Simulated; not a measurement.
# Molecular dynamics of Be4Tl8F15, charge +1

Input:

```yaml
accuracy: low
crystal:
  lattice:
    - [7.68265, 0.0, 0.0]
    - [0.0, 5.83059, 0.0]
    - [0.0, 0.0, 10.35278]
  atoms:
    - { symbol: Be, position: [0.28468854, 0.24404378, 0.43852665] }
    - { symbol: Be, position: [0.25674103, 0.82156547, 0.91445147] }
    - { symbol: Be, position: [0.78089353, 0.31507073, 0.07317991] }
    - { symbol: Be, position: [0.79235106, 0.79372317, 0.54621357] }
    - { symbol: Tl, position: [0.18331364, 0.2694087, 0.13706079] }
    - { symbol: Tl, position: [0.34278254, 0.73696817, 0.60590814] }
    - { symbol: Tl, position: [0.70762848, 0.2859942, 0.34455207] }
    - { symbol: Tl, position: [0.82611925, 0.87293593, 0.89610823] }
    - { symbol: Tl, position: [0.98672408, 0.33894702, 0.68239944] }
    - { symbol: Tl, position: [0.50779853, 0.74910158, 0.15547435] }
    - { symbol: Tl, position: [0.47919043, 0.32037471, 0.82854847] }
    - { symbol: Tl, position: [0.04907393, 0.72302855, 0.33288841] }
    - { symbol: F, position: [0.36631345, 0.06165437, 0.35413853] }
    - { symbol: F, position: [0.22144604, 1.02780103, 0.82735312] }
    - { symbol: F, position: [0.85234115, 0.52099784, 0.16214325] }
    - { symbol: F, position: [0.70269301, 0.98746351, 0.58678466] }
    - { symbol: F, position: [0.85108316, 0.09575998, 0.13748014] }
    - { symbol: F, position: [0.13198102, 0.61051142, 0.87422632] }
    - { symbol: F, position: [0.34407653, 0.48748338, 0.34264881] }
    - { symbol: F, position: [0.09171579, 0.18548557, 0.42496127] }
    - { symbol: F, position: [0.46331496, 0.77969991, 0.90000452] }
    - { symbol: F, position: [0.57683555, 0.31502033, 0.06779238] }
    - { symbol: F, position: [0.97319564, 0.74411918, 0.57866066] }
    - { symbol: F, position: [0.33866362, 0.25403716, 0.57979633] }
    - { symbol: F, position: [0.19007568, 0.8470543, 0.06675234] }
    - { symbol: F, position: [0.84940627, 0.30851643, 0.92154809] }
    - { symbol: F, position: [0.71902442, 0.67099785, 0.42726316] }
total_charge: 1
basis:
  ecutwfc: 420.0
kpoints:
  mp_grid: { grid: [2, 2, 1] }
hamiltonian:
  xc: pbe
scf:
  occupations: { method: fermi_dirac, width: 0.05 }
  lower_state_search: "off"
md:
  timestep: 1
  n_steps: 400
  ensemble: nvt_langevin
  temperature: 1440.0
  initial_velocities: maxwell_boltzmann
  seed: 445185
  friction: 0.05
```

Launched with:

```bash
$ dft run input.yaml --threads 2 --pin off --max-ram 5120MiB --backend cpu --events-out ev --progress --plain --runs-dir out
```

It goes on from the last frame of an earlier run, with new velocities.

Output, in part (step lines):

```
md step     0: t =     0.00 fs  T =  1386.7 K  F+E_penalty+E_count = -104076.11141979 eV  E_kin = 4.839494 eV  (11 SCF iters)
md step     1: t =     1.00 fs  T =  1272.1 K  F+E_penalty+E_count = -104076.01602062 eV  E_kin = 4.439685 eV  (8 SCF iters)
md step     2: t =     2.00 fs  T =  1232.1 K  F+E_penalty+E_count = -104075.89780685 eV  E_kin = 4.299986 eV  (8 SCF iters)
md step     3: t =     3.00 fs  T =  1192.7 K  F+E_penalty+E_count = -104075.77557312 eV  E_kin = 4.162694 eV  (8 SCF iters)
md step     4: t =     4.00 fs  T =  1009.1 K  F+E_penalty+E_count = -104075.67817786 eV  E_kin = 3.521730 eV  (8 SCF iters)
md step     5: t =     5.00 fs  T =  1035.3 K  F+E_penalty+E_count = -104075.60855495 eV  E_kin = 3.613363 eV  (7 SCF iters)
md step     6: t =     6.00 fs  T =  1025.7 K  F+E_penalty+E_count = -104075.54744250 eV  E_kin = 3.579660 eV  (7 SCF iters)
md step     7: t =     7.00 fs  T =  1047.5 K  F+E_penalty+E_count = -104075.50779423 eV  E_kin = 3.655772 eV  (7 SCF iters)
[... lines left out ...]
md step   400: t =   400.00 fs  T =  1417.6 K  F+E_penalty+E_count = -104074.52328201 eV  E_kin = 4.947444 eV  (9 SCF iters)
```

The steps, from the saved trajectory:

| time (fs) | T (K) | potential energy less start (eV) |
| --- | --- | --- |
| 0 | 1387 | 0.000 |
| 13 | 1320 | 0.791 |
| 26 | 1187 | 1.473 |
| 39 | 1268 | 2.235 |
| 52 | 1371 | 2.334 |
| 65 | 1315 | 1.133 |
| 78 | 1502 | 0.492 |
| 91 | 1202 | 0.834 |
| 104 | 1254 | 1.178 |
| 117 | 1370 | 1.164 |
| 130 | 1527 | 1.680 |
| 143 | 1374 | 1.787 |
| 156 | 1711 | 1.547 |
| 169 | 1442 | 1.194 |
| 182 | 1421 | 1.128 |
| 195 | 1349 | 0.922 |
| 208 | 1350 | 1.428 |
| 221 | 1309 | 1.987 |
| 234 | 1787 | 0.905 |
| 247 | 1817 | 1.874 |
| 260 | 1687 | 3.105 |
| 273 | 1345 | 2.781 |
| 286 | 1329 | 2.697 |
| 299 | 1291 | 2.045 |
| 312 | 1151 | 2.794 |
| 325 | 974 | 2.066 |
| 338 | 1080 | 1.511 |
| 351 | 1493 | 0.953 |
| 364 | 1094 | 1.559 |
| 377 | 1151 | 1.531 |
| 390 | 1115 | 1.728 |

All steps were run. A run of 0.4 ps of so small a system gives no equilibrium averages. Limits of this set-up: coarse k mesh, no spin, though dangling bonds at a vacancy may carry it, a small cell, in which the defect meets its images, a typed lattice constant that wasn't relaxed here, low accuracy level, charged cell in a uniform background, uncorrected.

Mean squared displacements from the first frame to the last, about the centre of mass: Be 0.27 Å², Tl 0.12 Å², F 0.63 Å².

Last frame:

```xyz
27
Lattice="7.6826 0.0000 0.0000 0.0000 5.8306 0.0000 0.0000 0.0000 10.3528" Properties=species:S:1:pos:R:3
Be 1.809 1.798 4.324
Be 1.970 4.846 9.564
Be 5.789 1.812 0.799
Be 6.149 4.311 6.346
Tl 1.792 1.285 1.573
Tl 3.070 4.058 6.352
Tl 5.302 1.541 3.832
Tl 6.294 4.683 9.149
Tl 7.701 2.011 7.314
Tl 4.241 4.518 2.011
Tl 3.879 1.890 8.592
Tl 0.394 4.369 3.268
F 2.717 0.428 3.914
F 1.197 6.442 9.168
F 6.431 2.783 1.754
F 5.532 5.461 6.849
F 6.445 0.477 1.069
F 1.152 3.706 8.794
F 2.447 3.084 3.821
F 0.266 1.736 4.256
F 3.484 4.734 9.819
F 4.156 1.792 1.056
F 7.310 4.593 5.635
F 2.067 1.892 5.894
F 1.376 4.715 0.629
F 6.122 2.040 9.677
F 5.187 2.811 6.346
```

The run took 29 min on 2 threads of Intel(R) Xeon(R) CPU @ 2.60GHz (Ice Lake), with other jobs on the host, peak memory 1.1 GiB.
